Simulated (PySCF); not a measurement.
# SnP: the SCF solver's settings, part 2 of 2

PySCF 2.14.0; each run moves one setting of the base script, with the edits that it forces. The steps go on from the part before.

### 7 DIIS space 12

Run 5 changes DIIS space: default → 12.

Input file input.py:

```python
from pyscf import gto, dft, tdscf

mol = gto.M(
    atom='Sn 0 0 0; P 0 0 2.415',
    basis='sbkjc',
    ecp={'Sn': 'sbkjc', 'P': 'sbkjc'},
    charge=0,
    spin=1,
    verbose=4,
)
mf = dft.UKS(mol, xc='camb3lyp')
mf.diis_space = 12
mf.kernel()
td = tdscf.TDA(mf)
td.nstates = 3
td.kernel()
td.analyze(verbose=3)
mf.dip_moment()
print('orbital energies (hartree):', [e[max(0, n-3):n+3].round(4) for e, n in zip(mf.mo_energy, mol.nelec)])
```

Command:

```console
> OMP_NUM_THREADS=1 python input.py
```

Log:

```text
PySCF version 2.14.0

[INPUT] verbose = 4
[INPUT] num. atoms = 2
[INPUT] num. electrons = 9
[INPUT] charge = 0
[INPUT] spin (= nelec alpha-beta = 2S) = 1
[INPUT] symmetry False subgroup None
[INPUT] Mole.unit = angstrom
[INPUT] Symbol           X                Y                Z      unit          X                Y                Z       unit  Magmom
[INPUT]  1 Sn     0.000000000000   0.000000000000   0.000000000000 AA    0.000000000000   0.000000000000   0.000000000000 Bohr   0.0
[INPUT]  2 P      0.000000000000   0.000000000000   2.415000000000 AA    0.000000000000   0.000000000000   4.563688590825 Bohr   0.0

nuclear repulsion = 4.38241996621118
number of shells = 8
number of NR pGTOs = 36
number of NR cGTOs = 16
basis = sbkjc
ecp = {'Sn': 'sbkjc', 'P': 'sbkjc'}

******** <class 'pyscf.dft.uks.UKS'> ********
method = UKS
initial guess = minao
damping factor = 0
level_shift factor = 0
DIIS = <class 'pyscf.scf.diis.CDIIS'>
diis_start_cycle = 1
diis_space = 12
diis_damp = 0
SCF conv_tol = 1e-09
SCF conv_tol_grad = None
SCF max_cycles = 50
direct_scf = True
direct_scf_tol = 1e-13
number electrons alpha = 5  beta = 4
XC library pyscf.dft.libxc version 7.0.0
    S. Lehtola, C. Steigemann, M. J.T. Oliveira, and M. A.L. Marques.,  SoftwareX 7, 1–5 (2018)
XC functionals = camb3lyp
    T. Yanai, D. P. Tew, and N. C. Handy.,  Chem. Phys. Lett. 393, 51 (2004)
radial grids:
    Treutler-Ahlrichs [JCP 102, 346 (1995); DOI:10.1063/1.469408] (M4) radial grids

becke partition: Becke, JCP 88, 2547 (1988); DOI:10.1063/1.454033
pruning grids: <function nwchem_prune>
grids dens level: 3
symmetrized grids: False
atomic radii adjust function: <function treutler_atomic_radii_adjust>
small_rho_cutoff = 0
Set gradient conv threshold to 3.16228e-05
tot grids = 41144
init E= -9.30162944583105
[... the frontier-level lines of each cycle are left out ...]

cycle= 1 E= -9.81590375904631  delta_E= -0.514  |g|= 0.113  |ddm|= 1.63
cycle= 2 E= -9.8185219664965  delta_E= -0.00262  |g|= 0.116  |ddm|= 0.393
cycle= 3 E= -9.83229936300269  delta_E= -0.0138  |g|= 0.029  |ddm|= 0.231
cycle= 4 E= -9.83352023896352  delta_E= -0.00122  |g|= 0.00616  |ddm|= 0.0564
cycle= 5 E= -9.83376723359766  delta_E= -0.000247  |g|= 0.00366  |ddm|= 0.0308
cycle= 6 E= -9.83401777994279  delta_E= -0.000251  |g|= 0.00271  |ddm|= 0.047
cycle= 7 E= -9.83412799340448  delta_E= -0.00011  |g|= 0.00229  |ddm|= 0.0239
cycle= 8 E= -9.83445999484691  delta_E= -0.000332  |g|= 0.00159  |ddm|= 0.107
cycle= 9 E= -9.83449905420273  delta_E= -3.91e-05  |g|= 0.00019  |ddm|= 0.0438
cycle= 10 E= -9.83449915837913  delta_E= -1.04e-07  |g|= 2.7e-05  |ddm|= 0.00168
cycle= 11 E= -9.83449916933813  delta_E= -1.1e-08  |g|= 2.67e-05  |ddm|= 0.00135
cycle= 12 E= -9.83449917459437  delta_E= -5.26e-09  |g|= 6.57e-06  |ddm|= 0.000716
cycle= 13 E= -9.83449917546442  delta_E= -8.7e-10  |g|= 3.83e-06  |ddm|= 0.000295
Extra cycle  E= -9.8344991754774  delta_E= -1.3e-11  |g|= 5.26e-06  |ddm|= 1.74e-05
converged SCF energy = -9.8344991754774  <S^2> = 0.85988701  2S+1 = 2.1070235

******** <class 'pyscf.tdscf.uks.TDA'> for <class 'pyscf.dft.uks.UKS'> ********
nstates = 3
deg_eia_thresh = 1.000e-03
wfnsym = None
conv_tol = 1e-05
eigh lindep = 1e-12
eigh level_shift = 0
eigh max_cycle = 100

Excitation energies (eV)
[0.40934937 1.70609889 2.07958433]

** Excitation energies and oscillator strengths **
Excited State   1:      0.40935 eV   3028.81 nm  f=0.0018
Excited State   2:      1.70610 eV    726.71 nm  f=0.0053
Excited State   3:      2.07958 eV    596.20 nm  f=0.0030
Dipole moment(X, Y, Z, Debye):  0.00000,  0.00000, -2.72906
orbital energies (hartree): [array([-0.3061, -0.2871, -0.2845, -0.0716, -0.0554,  0.0329]), array([-0.4636, -0.2769, -0.2589, -0.1205, -0.0524, -0.0284])]
```

It took 6.5 s on 1 thread of Arm Neoverse N1, shared host.

Result: E(SCF) = -9.834499 Eh (no change), 13 cycles, ⟨S²⟩ = 0.860, μ = 2.73 D, excitations 0.41, 1.71, 2.08 eV.

The absorption lines that the run found.

excitation energy (eV) (relative intensity): 0.41 (34), 1.71 (100), 2.08 (57)

### 8 Damping 0.8

Run 6 changes damping: none → 0.8.

Input file input.py:

```python
from pyscf import gto, dft, tdscf

mol = gto.M(
    atom='Sn 0 0 0; P 0 0 2.415',
    basis='sbkjc',
    ecp={'Sn': 'sbkjc', 'P': 'sbkjc'},
    charge=0,
    spin=1,
    verbose=4,
)
mf = dft.UKS(mol, xc='camb3lyp')
mf.damp = 0.8
mf.diis_start_cycle = 8
mf.kernel()
td = tdscf.TDA(mf)
td.nstates = 3
td.kernel()
td.analyze(verbose=3)
mf.dip_moment()
print('orbital energies (hartree):', [e[max(0, n-3):n+3].round(4) for e, n in zip(mf.mo_energy, mol.nelec)])
```

Command:

```console
> OMP_NUM_THREADS=1 python input.py
```

Log:

```text
PySCF version 2.14.0

[INPUT] verbose = 4
[INPUT] num. atoms = 2
[INPUT] num. electrons = 9
[INPUT] charge = 0
[INPUT] spin (= nelec alpha-beta = 2S) = 1
[INPUT] symmetry False subgroup None
[INPUT] Mole.unit = angstrom
[INPUT] Symbol           X                Y                Z      unit          X                Y                Z       unit  Magmom
[INPUT]  1 Sn     0.000000000000   0.000000000000   0.000000000000 AA    0.000000000000   0.000000000000   0.000000000000 Bohr   0.0
[INPUT]  2 P      0.000000000000   0.000000000000   2.415000000000 AA    0.000000000000   0.000000000000   4.563688590825 Bohr   0.0

nuclear repulsion = 4.38241996621118
number of shells = 8
number of NR pGTOs = 36
number of NR cGTOs = 16
basis = sbkjc
ecp = {'Sn': 'sbkjc', 'P': 'sbkjc'}

******** <class 'pyscf.dft.uks.UKS'> ********
method = UKS
initial guess = minao
damping factor = 0.8
level_shift factor = 0
DIIS = <class 'pyscf.scf.diis.CDIIS'>
diis_start_cycle = 8
diis_space = 8
diis_damp = 0
SCF conv_tol = 1e-09
SCF conv_tol_grad = None
SCF max_cycles = 50
direct_scf = True
direct_scf_tol = 1e-13
number electrons alpha = 5  beta = 4
XC library pyscf.dft.libxc version 7.0.0
    S. Lehtola, C. Steigemann, M. J.T. Oliveira, and M. A.L. Marques.,  SoftwareX 7, 1–5 (2018)
XC functionals = camb3lyp
    T. Yanai, D. P. Tew, and N. C. Handy.,  Chem. Phys. Lett. 393, 51 (2004)
radial grids:
    Treutler-Ahlrichs [JCP 102, 346 (1995); DOI:10.1063/1.469408] (M4) radial grids

becke partition: Becke, JCP 88, 2547 (1988); DOI:10.1063/1.454033
pruning grids: <function nwchem_prune>
grids dens level: 3
symmetrized grids: False
atomic radii adjust function: <function treutler_atomic_radii_adjust>
small_rho_cutoff = 0
Set gradient conv threshold to 3.16228e-05
tot grids = 41144
init E= -9.30162944583105
[... the frontier-level lines of each cycle are left out ...]

cycle= 1 E= -9.81590375904631  delta_E= -0.514  |g|= 0.113  |ddm|= 1.63
cycle= 2 E= -9.82659363942151  delta_E= -0.0107  |g|= 0.0644  |ddm|= 0.105
cycle= 3 E= -9.8295696280751  delta_E= -0.00298  |g|= 0.0463  |ddm|= 0.0561
cycle= 4 E= -9.83109686127609  delta_E= -0.00153  |g|= 0.035  |ddm|= 0.0411
cycle= 5 E= -9.83198352096235  delta_E= -0.000887  |g|= 0.0271  |ddm|= 0.0313
cycle= 6 E= -9.83252663709621  delta_E= -0.000543  |g|= 0.0213  |ddm|= 0.0242
cycle= 7 E= -9.83287323388512  delta_E= -0.000347  |g|= 0.017  |ddm|= 0.019
cycle= 8 E= -9.83357264991766  delta_E= -0.000699  |g|= 0.0055  |ddm|= 0.0722
cycle= 9 E= -9.83374467979091  delta_E= -0.000172  |g|= 0.00386  |ddm|= 0.0214
cycle= 10 E= -9.83389991349619  delta_E= -0.000155  |g|= 0.00303  |ddm|= 0.0243
cycle= 11 E= -9.83408349840976  delta_E= -0.000184  |g|= 0.00269  |ddm|= 0.0381
cycle= 12 E= -9.83412294814627  delta_E= -3.94e-05  |g|= 0.0023  |ddm|= 0.00883
cycle= 13 E= -9.8343117454545  delta_E= -0.000189  |g|= 0.00179  |ddm|= 0.0486
cycle= 14 E= -9.83447324211861  delta_E= -0.000161  |g|= 0.00234  |ddm|= 0.133
cycle= 15 E= -9.83449863317788  delta_E= -2.54e-05  |g|= 0.000527  |ddm|= 0.0271
cycle= 16 E= -9.83449910357178  delta_E= -4.7e-07  |g|= 9.01e-05  |ddm|= 0.00177
cycle= 17 E= -9.8344991606722  delta_E= -5.71e-08  |g|= 3.19e-05  |ddm|= 0.00252
cycle= 18 E= -9.83449917372503  delta_E= -1.31e-08  |g|= 1.5e-05  |ddm|= 0.0011
cycle= 19 E= -9.83449917557953  delta_E= -1.85e-09  |g|= 1.69e-06  |ddm|= 0.000244
cycle= 20 E= -9.83449917560202  delta_E= -2.25e-11  |g|= 8.54e-07  |ddm|= 5.5e-05
Extra cycle  E= -9.83449917560295  delta_E= -9.27e-13  |g|= 1.14e-06  |ddm|= 3.9e-06
converged SCF energy = -9.83449917560295  <S^2> = 0.85981196  2S+1 = 2.1069523

******** <class 'pyscf.tdscf.uks.TDA'> for <class 'pyscf.dft.uks.UKS'> ********
nstates = 3
deg_eia_thresh = 1.000e-03
wfnsym = None
conv_tol = 1e-05
eigh lindep = 1e-12
eigh level_shift = 0
eigh max_cycle = 100

Excitation energies (eV)
[0.40935741 1.70592296 2.0795294 ]

** Excitation energies and oscillator strengths **
Excited State   1:      0.40936 eV   3028.75 nm  f=0.0018
Excited State   2:      1.70592 eV    726.79 nm  f=0.0053
Excited State   3:      2.07953 eV    596.21 nm  f=0.0030
Dipole moment(X, Y, Z, Debye):  0.00000,  0.00000, -2.72899
orbital energies (hartree): [array([-0.3061, -0.2871, -0.2845, -0.0716, -0.0554,  0.0329]), array([-0.4636, -0.2769, -0.2589, -0.1205, -0.0524, -0.0284])]
```

It took 7.4 s on 1 thread of Arm Neoverse N1, shared host.

This run: E(SCF) = -9.834499 Eh (no change), 20 cycles, ⟨S²⟩ = 0.860, μ = 2.73 D, excitations 0.41, 1.71, 2.08 eV.

The script also starts DIIS later, which adds to the count of cycles.

Spectrum from the printed roots.

```json
{"excitation energy (eV)": "0.41", "relative intensity": "34"}
{"excitation energy (eV)": "1.71", "relative intensity": "100"}
{"excitation energy (eV)": "2.08", "relative intensity": "57"}
```

### 9 All runs together

The summary covers parts 1 to 2.

```tsv
run	E(SCF) (hartree)	from base (eV)	cycles	gap, α spin (eV)	SCF dipole (D)	after the SCF
base	-9.834499	0	14	5.79	2.73	lowest root found 0.41 eV
second-order solver on	-9.834499	0.0000	5 macro	5.79	2.73	lowest root found 0.41 eV
convergence threshold 1e-07 hartree	-9.834499	0.0000	11	5.79	2.73	lowest root found 0.41 eV
damping 0.95	-9.834499	0.0000	19	5.79	2.73	lowest root found 0.41 eV
level shift 1 hartree	-9.834499	0.0000	47	5.79	2.73	lowest root found 0.41 eV
DIIS space 12	-9.834499	0.0000	13	5.79	2.73	lowest root found 0.41 eV
damping 0.8	-9.834499	0.0000	20	5.79	2.73	lowest root found 0.41 eV
```

Wall time on 1 thread of Arm Neoverse N1, shared host, start-up included: base 6.5 s; second-order solver on 9.7 s; convergence threshold 1e-07 hartree 6 s; damping 0.95 7.3 s; level shift 1 hartree 11 s; DIIS space 12 6.5 s; damping 0.8 7.4 s.

Distance from each run's final energy (log10 hartree) by cycle:

```tsv
run	cycle 1	cycle 2	cycle 3	cycle 5	cycle 8	cycle 12
base	-1.7	-1.8	-2.7	-3.1	-4.4	-8.8
second-order solver on	-3.5	-4.2	-7.6	< -11	done	done
convergence threshold 1e-07 hartree	-1.7	-1.8	-2.7	-3.1	-4.4	done
damping 0.95	-1.7	-1.8	-1.9	-2.1	-2.6	-3.3
level shift 1 hartree	-1.0	-1.6	-2.0	-2.4	-2.8	-3.1
DIIS space 12	-1.7	-1.8	-2.7	-3.1	-4.4	-9.1
damping 0.8	-1.7	-2.1	-2.3	-2.6	-3.0	-3.4
```

What this shows: With second-order solver on or convergence threshold 1e-07 hartree or damping 0.95 or level shift 1 hartree or DIIS space 12 or damping 0.8 the SCF ends at the base energy. The base needs 14 cycles and the run with level shift 1 hartree needs 47.
